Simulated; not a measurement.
# AlAsH2 (triplet): PBE, r2SCAN, PBE0, B3LYP, wB97X-V, wB97M-V over vertical spin and charge gaps, cc-pVTZ, part 2 of 3

Gaussian basis; cc-pVTZ, all electrons in the functionals. The steps go on from the part before.

**13. PBE0, charge 0, singlet**

in.yaml

```yaml
crystal:
  periodic: [false, false, false]
  atoms:
    - {symbol: Al, position_ang: [0.000000, 0.000000, 1.740252]}
    - {symbol: As, position_ang: [0.000000, 0.000000, -0.694906]}
    - {symbol: H, position_ang: [0.000000, 1.375836, 2.534270]}
    - {symbol: H, position_ang: [0.000000, -1.375836, 2.534270]}
basis:
  gaussian: {orbitals: cc-pVTZ}
magnetization: {spin_polarized: true, initial_magnetization: 0}
hamiltonian: {xc: {name: PBE0}}
output: {orbitals: {seedname: orbitals}}
```

On the command line:

```
> dft run in.yaml --threads 1 --pin off --events-out ev --progress --plain --max-ram 4096MiB --backend cpu
```

The log of the run (excerpt; [...] marks lines left out):

```text
Functional definition: PBE0
  name "PBE0"
  cite "Adamo & Barone, J. Chem. Phys. 110, 6158 (1999) doi:10.1063/1.478522"
  cite "Perdew, Burke & Ernzerhof, Phys. Rev. Lett. 77, 3865 (1996) doi:10.1103/PhysRevLett.77.3865"
  parent pbe
[...]
829 factors; their error is unknown
[...]
mean field -67459.98823558 eV, -2479.1088416352 hartree, gradient 8.7e-6 eV, S^2 0.976463; 8 other end points of the search recorded, 0 dependent functions left out
reference -67459.98826472 eV, -2479.1088427060 hartree; 24, 24 occupied and 81, 81 virtual orbitals, 829 factors
Total energy: -67459.98826472 eV, -2479.1088427060 hartree
```

Run time: 22 s. Hardware: 1 thread of AMD EPYC 7R13, shared host; peak memory 0.35 GiB.

From the report: ⟨S²⟩ of the determinant 0.976 (pure singlet: 0.00). The determinant of PBE0 (⟨S²⟩ 0.98) is far from a pure spin state, so its energy mixes those of several spin states; that is harmless only where they are near-degenerate.

From charge 0, triplet: +27.5 kJ/mol.

Orbitals, density, ELF and potential are computed afterwards from the orbital file.

Frontier orbitals at PBE0/cc-pVTZ (alpha spin), with the share of their density that lies nearest to each atom:

```tsv
orbital	energy (eV)	lies on
HOMO	-6.86	As2 88 %; Al1 6 %
LUMO	-3.74	As2 84 %; Al1 11 %
```

ELF in a plane through or near 4 of the atoms.

Values, 10 rows by 14 columns:
```
0.00 0.00 0.00 0.00 0.00 0.00 0.00 0.00 0.00 0.00 0.00 0.00 0.00 0.00
0.00 0.00 0.00 0.00 0.00 0.00 0.00 0.09 0.45 0.23 0.01 0.00 0.00 0.00
0.00 0.00 0.04 0.08 0.05 0.02 0.02 0.85 1.00 0.99 0.56 0.00 0.00 0.00
0.00 0.20 0.55 0.57 0.39 0.27 0.17 0.94 1.00 1.00 0.96 0.05 0.00 0.00
0.06 0.65 0.87 0.26 0.21 0.71 0.41 0.25 0.54 0.91 0.37 0.01 0.00 0.00
0.09 0.73 0.87 0.55 0.58 0.62 0.19 0.71 0.14 0.31 0.07 0.00 0.00 0.00
0.02 0.46 0.78 0.65 0.47 0.58 0.35 0.68 1.00 1.00 0.86 0.03 0.00 0.00
0.00 0.04 0.23 0.29 0.19 0.08 0.07 0.94 1.00 1.00 0.91 0.02 0.00 0.00
0.00 0.00 0.01 0.02 0.02 0.01 0.01 0.61 0.98 0.93 0.20 0.00 0.00 0.00
0.00 0.00 0.00 0.00 0.00 0.00 0.00 0.00 0.01 0.00 0.00 0.00 0.00 0.00
```
The map spans 9.6 Å across and 8.0 Å up, centred on the molecule. Atoms in the plane (x, y in Å): Al1 (0.2, 0.0), As2 (-2.2, 0.0), H3 (1.0, 1.4), H4 (1.0, -1.4).

On the surface of density 0.002 e/bohr³ the electrostatic potential runs from -0.30 to 3.09 V.

The spin density lies nearest to As2 92 % (both signs).

**14. PBE0, charge 0, quintet**

Edit in.yaml of step 13 so:

```diff
@@ -9,4 +9,4 @@
   gaussian: {orbitals: cc-pVTZ}
-magnetization: {spin_polarized: true, initial_magnetization: 0}
+magnetization: {spin_polarized: true, initial_magnetization: 4}
 hamiltonian: {xc: {name: PBE0}}
-output: {orbitals: {seedname: orbitals}}
+output: {forces: true, orbitals: {seedname: orbitals}}
```

On the command line:

```
> dft run in.yaml --threads 2 --pin off --events-out ev --progress --plain --max-ram 24576MiB --backend cuda --devices 0, --max-vram 18GiB
```

The log of the run (excerpt; [...] marks lines left out):

```text
Functional definition: PBE0
  name "PBE0"
  cite "Adamo & Barone, J. Chem. Phys. 110, 6158 (1999) doi:10.1063/1.478522"
  cite "Perdew, Burke & Ernzerhof, Phys. Rev. Lett. 77, 3865 (1996) doi:10.1103/PhysRevLett.77.3865"
  parent pbe
[...]
829 factors; their error is unknown
[...]
mean field -67456.55998006 eV, -2478.9828555687 hartree, gradient 2.4e-5 eV, S^2 6.003737; 1 other end points of the search recorded, 0 dependent functions left out
[...]
Total energy: -67456.56001284 eV, -2478.9828567733 hartree
Atom 0 at     0.000000     0.000000     1.740252 Å, force     0.000000     0.000000     2.552724 eV/Å
Atom 1 at     0.000000     0.000000    -0.694906 Å, force    -0.000000    -0.000000    -1.461229 eV/Å
Atom 2 at     0.000000     1.375836     2.534270 Å, force    -0.000000     0.350424    -0.545748 eV/Å
Atom 3 at     0.000000    -1.375836     2.534270 Å, force    -0.000000    -0.350424    -0.545748 eV/Å
Dipole moment:     0.000000     0.000000    -0.850367 e Å
```

It took 7.5 s on 1 × H100 (card shared with other runs) with 2 threads of AMD EPYC 7R13, shared host; peak host memory 0.79 GiB.

From the report: ⟨S²⟩ of the determinant 6.004 (pure quintet: 6.00).

From charge 0, triplet: +358.3 kJ/mol.

**15. PBE0, charge 1, doublet**

Edit in.yaml of step 14 so:

```diff
@@ -9,3 +9,4 @@
   gaussian: {orbitals: cc-pVTZ}
-magnetization: {spin_polarized: true, initial_magnetization: 4}
+total_charge: 1
+magnetization: {spin_polarized: true, initial_magnetization: 1}
 hamiltonian: {xc: {name: PBE0}}
```

Same command.

The log of the run (excerpt; [...] marks lines left out):

```text
Functional definition: PBE0
  name "PBE0"
  cite "Adamo & Barone, J. Chem. Phys. 110, 6158 (1999) doi:10.1063/1.478522"
  cite "Perdew, Burke & Ernzerhof, Phys. Rev. Lett. 77, 3865 (1996) doi:10.1103/PhysRevLett.77.3865"
  parent pbe
[...]
829 factors; their error is unknown
[...]
mean field -67451.15858848 eV, -2478.7843580891 hartree, gradient 7.6e-7 eV, S^2 1.130251; 10 other end points of the search recorded, 0 dependent functions left out
[...]
WARN: the results are in doubt because the forces break the atoms' symmetry
[...]
Total energy: -67451.15861874 eV, -2478.7843592012 hartree
Atom 0 at     0.000000     0.000000     1.740252 Å, force     0.000000    -0.124118     1.376330 eV/Å
Atom 1 at     0.000000     0.000000    -0.694906 Å, force     0.000000     0.024166    -0.585434 eV/Å
Atom 2 at     0.000000     1.375836     2.534270 Å, force    -0.000000     0.206827    -0.387992 eV/Å
Atom 3 at     0.000000    -1.375836     2.534270 Å, force    -0.000000    -0.106875    -0.402904 eV/Å
Dipole moment:     0.000000     0.016436     0.233376 e Å
In doubt: the forces break the atoms' symmetry
```

Wall time 4.9 s (1 × H100 (card shared with other runs) with 2 threads of AMD EPYC 7R13, shared host); peak host memory 0.79 GiB.

From the report: ⟨S²⟩ of the determinant 1.130 (pure doublet: 0.75). The program marks this result as in doubt; its last lines say why.

From charge 0, triplet: +879.5 kJ/mol.

**16. PBE0, charge 1, quartet**

Edit in.yaml of step 15 so:

```diff
@@ -10,3 +10,3 @@
 total_charge: 1
-magnetization: {spin_polarized: true, initial_magnetization: 1}
+magnetization: {spin_polarized: true, initial_magnetization: 3}
 hamiltonian: {xc: {name: PBE0}}
```

Same command.

The log of the run (excerpt; [...] marks lines left out):

```text
Functional definition: PBE0
  name "PBE0"
  cite "Adamo & Barone, J. Chem. Phys. 110, 6158 (1999) doi:10.1063/1.478522"
  cite "Perdew, Burke & Ernzerhof, Phys. Rev. Lett. 77, 3865 (1996) doi:10.1103/PhysRevLett.77.3865"
  parent pbe
[...]
829 factors; their error is unknown
[...]
mean field -67451.15147534 eV, -2478.7840966862 hartree, gradient 6.4e-5 eV, S^2 3.753931; 0 other end points of the search recorded, 0 dependent functions left out
[...]
Total energy: -67451.15150670 eV, -2478.7840978385 hartree
Atom 0 at     0.000000     0.000000     1.740252 Å, force     0.000000     0.000000     2.259580 eV/Å
Atom 1 at     0.000000     0.000000    -0.694906 Å, force    -0.000000    -0.000000    -1.033884 eV/Å
Atom 2 at     0.000000     1.375836     2.534270 Å, force    -0.000000     0.211340    -0.612848 eV/Å
Atom 3 at     0.000000    -1.375836     2.534270 Å, force    -0.000000    -0.211340    -0.612848 eV/Å
Dipole moment:     0.000000     0.000000     0.305341 e Å
```

Wall time 5.5 s (1 × H100 (card shared with other runs) with 2 threads of AMD EPYC 7R13, shared host); peak host memory 0.79 GiB.

From the report: ⟨S²⟩ of the determinant 3.754 (pure quartet: 3.75).

From charge 0, triplet: +880.2 kJ/mol.

**17. B3LYP, charge 0, triplet**

Edit in.yaml of step 16 so:

```diff
@@ -9,5 +9,3 @@
   gaussian: {orbitals: cc-pVTZ}
-total_charge: 1
-magnetization: {spin_polarized: true, initial_magnetization: 3}
-hamiltonian: {xc: {name: PBE0}}
-output: {forces: true, orbitals: {seedname: orbitals}}
+magnetization: {spin_polarized: true, initial_magnetization: 2}
+hamiltonian: {xc: {name: B3LYP}}
```

Launched as before.

The log of the run (excerpt; [...] marks lines left out):

```text
Functional definition: B3LYP
  name "B3LYP"
  cite "Stephens, Devlin, Chabalowski & Frisch, J. Phys. Chem. 98, 11623 (1994) doi:10.1021/j100096a001"
  cite "Becke, Phys. Rev. A 38, 3098 (1988) doi:10.1103/PhysRevA.38.3098"
  cite "Lee, Yang & Parr, Phys. Rev. B 37, 785 (1988) doi:10.1103/PhysRevB.37.785"
  cite "Vosko, Wilk & Nusair, Can. J. Phys. 58, 1200 (1980) doi:10.1139/p80-159"
[...]
813 factors; their error is unknown
[...]
mean field -67472.65907994 eV, -2479.5744865769 hartree, gradient 3.2e-5 eV, S^2 2.003273; 1 other end points of the search recorded, 0 dependent functions left out
reference -67472.65931526 eV, -2479.5744952246 hartree; 25, 23 occupied and 80, 82 virtual orbitals, 813 factors
Total energy: -67472.65931526 eV, -2479.5744952246 hartree
```

It took 6.5 s on 1 × H100 (card shared with other runs) with 2 threads of AMD EPYC 7R13, shared host; peak host memory 0.78 GiB.

From the report: ⟨S²⟩ of the determinant 2.003 (pure triplet: 2.00).

**18. B3LYP, charge 0, singlet**

Edit in.yaml of step 17 so:

```diff
@@ -9,3 +9,3 @@
   gaussian: {orbitals: cc-pVTZ}
-magnetization: {spin_polarized: true, initial_magnetization: 2}
+magnetization: {spin_polarized: true, initial_magnetization: 0}
 hamiltonian: {xc: {name: B3LYP}}
```

On the command line:

```
> dft run in.yaml --threads 1 --pin off --events-out ev --progress --plain --max-ram 4096MiB --backend cpu
```

The log of the run (excerpt; [...] marks lines left out):

```text
Functional definition: B3LYP
  name "B3LYP"
  cite "Stephens, Devlin, Chabalowski & Frisch, J. Phys. Chem. 98, 11623 (1994) doi:10.1021/j100096a001"
  cite "Becke, Phys. Rev. A 38, 3098 (1988) doi:10.1103/PhysRevA.38.3098"
  cite "Lee, Yang & Parr, Phys. Rev. B 37, 785 (1988) doi:10.1103/PhysRevB.37.785"
  cite "Vosko, Wilk & Nusair, Can. J. Phys. 58, 1200 (1980) doi:10.1139/p80-159"
[...]
813 factors; their error is unknown
[...]
mean field -67472.44823630 eV, -2479.5667382161 hartree, gradient 7.0e-6 eV, S^2 0.965122; 10 other end points of the search recorded, 0 dependent functions left out
reference -67472.44846918 eV, -2479.5667467741 hartree; 24, 24 occupied and 81, 81 virtual orbitals, 813 factors
Total energy: -67472.44846918 eV, -2479.5667467741 hartree
```

Run time: 27 s. Hardware: 1 thread of AMD EPYC 7R13, shared host; peak memory 0.35 GiB.

From the report: ⟨S²⟩ of the determinant 0.965 (pure singlet: 0.00). The determinant of B3LYP (⟨S²⟩ 0.97) is far from a pure spin state, so its energy mixes those of several spin states; that is harmless only where they are near-degenerate.

From charge 0, triplet: +20.3 kJ/mol.

**19. B3LYP, charge 0, quintet**

Edit in.yaml of step 18 so:

```diff
@@ -9,3 +9,3 @@
   gaussian: {orbitals: cc-pVTZ}
-magnetization: {spin_polarized: true, initial_magnetization: 0}
+magnetization: {spin_polarized: true, initial_magnetization: 4}
 hamiltonian: {xc: {name: B3LYP}}
```

On the command line:

```
> dft run in.yaml --threads 2 --pin off --events-out ev --progress --plain --max-ram 24576MiB --backend cuda --devices 0, --max-vram 18GiB
```

The log of the run (excerpt; [...] marks lines left out):

```text
Functional definition: B3LYP
  name "B3LYP"
  cite "Stephens, Devlin, Chabalowski & Frisch, J. Phys. Chem. 98, 11623 (1994) doi:10.1021/j100096a001"
  cite "Becke, Phys. Rev. A 38, 3098 (1988) doi:10.1103/PhysRevA.38.3098"
  cite "Lee, Yang & Parr, Phys. Rev. B 37, 785 (1988) doi:10.1103/PhysRevB.37.785"
  cite "Vosko, Wilk & Nusair, Can. J. Phys. 58, 1200 (1980) doi:10.1139/p80-159"
[...]
813 factors; their error is unknown
[...]
mean field -67468.75228366 eV, -2479.4309144618 hartree, gradient 4.8e-5 eV, S^2 6.002967; 2 other end points of the search recorded, 0 dependent functions left out
reference -67468.75252021 eV, -2479.4309231547 hartree; 26, 22 occupied and 79, 83 virtual orbitals, 813 factors
Total energy: -67468.75252021 eV, -2479.4309231547 hartree
```

Wall time 11 s (1 × H100 (card shared with other runs) with 2 threads of AMD EPYC 7R13, shared host); peak host memory 0.78 GiB.

From the report: ⟨S²⟩ of the determinant 6.003 (pure quintet: 6.00).

From charge 0, triplet: +376.9 kJ/mol.

**20. B3LYP, charge 1, doublet**

Edit in.yaml of step 19 so:

```diff
@@ -9,3 +9,4 @@
   gaussian: {orbitals: cc-pVTZ}
-magnetization: {spin_polarized: true, initial_magnetization: 4}
+total_charge: 1
+magnetization: {spin_polarized: true, initial_magnetization: 1}
 hamiltonian: {xc: {name: B3LYP}}
```

Same command.

The log of the run (excerpt; [...] marks lines left out):

```text
Functional definition: B3LYP
  name "B3LYP"
  cite "Stephens, Devlin, Chabalowski & Frisch, J. Phys. Chem. 98, 11623 (1994) doi:10.1021/j100096a001"
  cite "Becke, Phys. Rev. A 38, 3098 (1988) doi:10.1103/PhysRevA.38.3098"
  cite "Lee, Yang & Parr, Phys. Rev. B 37, 785 (1988) doi:10.1103/PhysRevB.37.785"
  cite "Vosko, Wilk & Nusair, Can. J. Phys. 58, 1200 (1980) doi:10.1139/p80-159"
[...]
813 factors; their error is unknown
[...]
mean field -67463.62956938 eV, -2479.2426581841 hartree, gradient 1.4e-5 eV, S^2 1.016673; 10 other end points of the search recorded, 0 dependent functions left out
reference -67463.62979835 eV, -2479.2426665986 hartree; 24, 23 occupied and 81, 82 virtual orbitals, 813 factors
Total energy: -67463.62979835 eV, -2479.2426665986 hartree
```

Wall time 6 s (1 × H100 (card shared with other runs) with 2 threads of AMD EPYC 7R13, shared host); peak host memory 0.79 GiB.

From the report: ⟨S²⟩ of the determinant 1.017 (pure doublet: 0.75).

From charge 0, triplet: +871.2 kJ/mol.

**21. B3LYP, charge 1, quartet**

Edit in.yaml of step 20 so:

```diff
@@ -10,3 +10,3 @@
 total_charge: 1
-magnetization: {spin_polarized: true, initial_magnetization: 1}
+magnetization: {spin_polarized: true, initial_magnetization: 3}
 hamiltonian: {xc: {name: B3LYP}}
```

The command is unchanged.

The log of the run (excerpt; [...] marks lines left out):

```text
Functional definition: B3LYP
  name "B3LYP"
  cite "Stephens, Devlin, Chabalowski & Frisch, J. Phys. Chem. 98, 11623 (1994) doi:10.1021/j100096a001"
  cite "Becke, Phys. Rev. A 38, 3098 (1988) doi:10.1103/PhysRevA.38.3098"
  cite "Lee, Yang & Parr, Phys. Rev. B 37, 785 (1988) doi:10.1103/PhysRevB.37.785"
  cite "Vosko, Wilk & Nusair, Can. J. Phys. 58, 1200 (1980) doi:10.1139/p80-159"
[...]
813 factors; their error is unknown
[...]
mean field -67463.45006837 eV, -2479.2360616439 hartree, gradient 6.8e-5 eV, S^2 3.753845; 1 other end points of the search recorded, 0 dependent functions left out
reference -67463.45029689 eV, -2479.2360700418 hartree; 25, 22 occupied and 80, 83 virtual orbitals, 813 factors
Total energy: -67463.45029689 eV, -2479.2360700418 hartree
```

Wall time 8 s (1 × H100 (card shared with other runs) with 2 threads of AMD EPYC 7R13, shared host); peak host memory 0.78 GiB.

From the report: ⟨S²⟩ of the determinant 3.754 (pure quartet: 3.75).

From charge 0, triplet: +888.5 kJ/mol.

**22. wB97X-V, charge 0, triplet**

Edit in.yaml of step 21 so:

```diff
@@ -9,4 +9,3 @@
   gaussian: {orbitals: cc-pVTZ}
-total_charge: 1
-magnetization: {spin_polarized: true, initial_magnetization: 3}
-hamiltonian: {xc: {name: B3LYP}}
+magnetization: {spin_polarized: true, initial_magnetization: 2}
+hamiltonian: {xc: {name: wB97X-V}}
```

Launched as before.

The log of the run (excerpt; [...] marks lines left out):

```text
Functional definition: wB97X-V
  name "wB97X-V"
  cite "Mardirossian & Head-Gordon, Phys. Chem. Chem. Phys. 16, 9904 (2014) doi:10.1039/C3CP54374A"
  cite "Becke, J. Chem. Phys. 107, 8554 (1997) doi:10.1063/1.475007"
  cite "Vydrov & Van Voorhis, J. Chem. Phys. 133, 244103 (2010) doi:10.1063/1.3521275"
[...]
      + integral(e_c_pw_opposite_spin*poly(b97_u_opposite, cos0, cos1)) + vv10(b, c)
810 factors; their error is unknown
168 factors; integrals over basis functions are off by at most 4.3e-5 eV
[...]
mean field -67463.96538802 eV, -2479.2549992915 hartree, gradient 3.2e-5 eV, S^2 2.003626; 1 other end points of the search recorded, 0 dependent functions left out
reference -67463.96538700 eV, -2479.2549992542 hartree; 25, 23 occupied and 80, 82 virtual orbitals, 810 factors
Total energy: -67463.96538700 eV, -2479.2549992542 hartree
```

It took 9 s on 1 × H100 (card shared with other runs) with 2 threads of AMD EPYC 7R13, shared host; peak host memory 0.84 GiB.

From the report: ⟨S²⟩ of the determinant 2.004 (pure triplet: 2.00).

**23. wB97X-V, charge 0, singlet**

Edit in.yaml of step 22 so:

```diff
@@ -9,3 +9,3 @@
   gaussian: {orbitals: cc-pVTZ}
-magnetization: {spin_polarized: true, initial_magnetization: 2}
+magnetization: {spin_polarized: true, initial_magnetization: 0}
 hamiltonian: {xc: {name: wB97X-V}}
```

On the command line:

```
> dft run in.yaml --threads 1 --pin off --events-out ev --progress --plain --max-ram 4096MiB --backend cpu
```

The log of the run (excerpt; [...] marks lines left out):

```text
Functional definition: wB97X-V
  name "wB97X-V"
  cite "Mardirossian & Head-Gordon, Phys. Chem. Chem. Phys. 16, 9904 (2014) doi:10.1039/C3CP54374A"
  cite "Becke, J. Chem. Phys. 107, 8554 (1997) doi:10.1063/1.475007"
  cite "Vydrov & Van Voorhis, J. Chem. Phys. 133, 244103 (2010) doi:10.1063/1.3521275"
[...]
      + integral(e_c_pw_opposite_spin*poly(b97_u_opposite, cos0, cos1)) + vv10(b, c)
810 factors; their error is unknown
168 factors; integrals over basis functions are off by at most 4.3e-5 eV
[...]
mean field -67463.76335397 eV, -2479.2475746774 hartree, gradient 7.1e-6 eV, S^2 0.971056; 6 other end points of the search recorded, 0 dependent functions left out
reference -67463.76335248 eV, -2479.2475746223 hartree; 24, 24 occupied and 81, 81 virtual orbitals, 810 factors
Total energy: -67463.76335248 eV, -2479.2475746223 hartree
```

Wall time 55 s (1 thread of AMD EPYC 7R13, shared host); peak memory 0.45 GiB.

From the report: ⟨S²⟩ of the determinant 0.971 (pure singlet: 0.00). The determinant of wB97X-V (⟨S²⟩ 0.97) is far from a pure spin state, so its energy mixes those of several spin states; that is harmless only where they are near-degenerate.

From charge 0, triplet: +19.5 kJ/mol.

**24. wB97M-V, charge 0, triplet**

Edit in.yaml of step 23 so:

```diff
@@ -9,3 +9,4 @@
   gaussian: {orbitals: cc-pVTZ}
-magnetization: {spin_polarized: true, initial_magnetization: 0}
-hamiltonian: {xc: {name: wB97X-V}}
+magnetization: {spin_polarized: true, initial_magnetization: 2}
+hamiltonian: {xc: {name: wB97M-V}}
+output: {forces: true, orbitals: {seedname: orbitals}}
```

On the command line:

```
> dft run in.yaml --threads 2 --pin off --events-out ev --progress --plain --max-ram 24576MiB --backend cuda --devices 0, --max-vram 18GiB
```

The log of the run:

```text
Functional definition: wB97M-V
  name "wB97M-V"
  cite "Mardirossian & Head-Gordon, J. Chem. Phys. 144, 214110 (2016) doi:10.1063/1.4952647"
  cite "Becke, J. Chem. Phys. 107, 8554 (1997) doi:10.1063/1.475007"
  cite "Vydrov & Van Voorhis, J. Chem. Phys. 133, 244103 (2010) doi:10.1063/1.3521275"
  # Of w^i u^j: cxij and so on, Table III.
  parameter omega = 0.3/bohr
  parameter cx = 0.15
  parameter cx01 = 1.007
  parameter cx10 = 0.259
  parameter css00 = 0.443
  parameter css04 = -1.437
  parameter css10 = -4.535
  parameter css20 = -3.390
  parameter css43 = 4.278
  parameter cos00 = 1.000
  parameter cos10 = 1.358
  parameter cos20 = 2.924
  parameter cos21 = -8.812
  parameter cos60 = -1.390
  parameter cos61 = 9.142
  parameter b = 6.0
  parameter c = 0.01
  gx(w, u) = 1 - cx + cx01*u + cx10*w
  gss(w, u) = css00 + css04*u^4 + css10*w + css20*w^2 + css43*w^4*u^3
  gos(w, u) = cos00 + cos10*w + (cos20 + cos21*u)*w^2 + (cos60 + cos61*u)*w^6
  exchange = spin_sum(e_x_unif_sr(omega)*gx(b97_w, b97_u_x)) + cx*exact_x_sr(omega) + exact_x_lr(omega)
  correlation = spin_sum(e_c_pw_mod_same_spin*gss(b97_w, b97_u_same))
      + integral(e_c_pw_mod_opposite_spin*gos(b97_w_opposite, b97_u_opposite)) + vv10(b, c)
785 factors; their error is unknown
168 factors; integrals over basis functions are off by at most 4.3e-5 eV
mean field evaluation 1: about -67466.2154 eV, gradient 6.8e0 eV
mean field evaluation 2: about -67466.5568 eV, gradient 2.3e0 eV
mean field evaluation 4: about -67466.5930 eV, gradient 2.4e-1 eV
mean field evaluation 8: about -67466.8536 eV, gradient 9.7e-3 eV
mean field evaluation 16: about -67466.0480 eV, gradient 3.8e0 eV
mean field -67466.85360335 eV, -2479.3611392474 hartree, gradient 6.7e-5 eV, S^2 2.003800; 1 other end points of the search recorded, 0 dependent functions left out
the calculation of the forces begins
reference -67466.85364718 eV, -2479.3611408578 hartree; 25, 23 occupied and 80, 82 virtual orbitals, 785 factors
Total energy: -67466.85364718 eV, -2479.3611408578 hartree
Atom 0 at     0.000000     0.000000     1.740252 Å, force    -0.000000    -0.000000     0.063868 eV/Å
Atom 1 at     0.000000     0.000000    -0.694906 Å, force    -0.000000    -0.000000     0.068280 eV/Å
Atom 2 at     0.000000     1.375836     2.534270 Å, force     0.000000    -0.107549    -0.066074 eV/Å
Atom 3 at     0.000000    -1.375836     2.534270 Å, force     0.000000     0.107549    -0.066074 eV/Å
Dipole moment:     0.000000     0.000000     0.060651 e Å
```

Run time: 11 s. Hardware: 1 × H100 (card shared with other runs) with 2 threads of AMD EPYC 7R13, shared host; peak host memory 0.87 GiB.

From the report: ⟨S²⟩ of the determinant 2.004 (pure triplet: 2.00).

(Continued in part 3 of 3.)
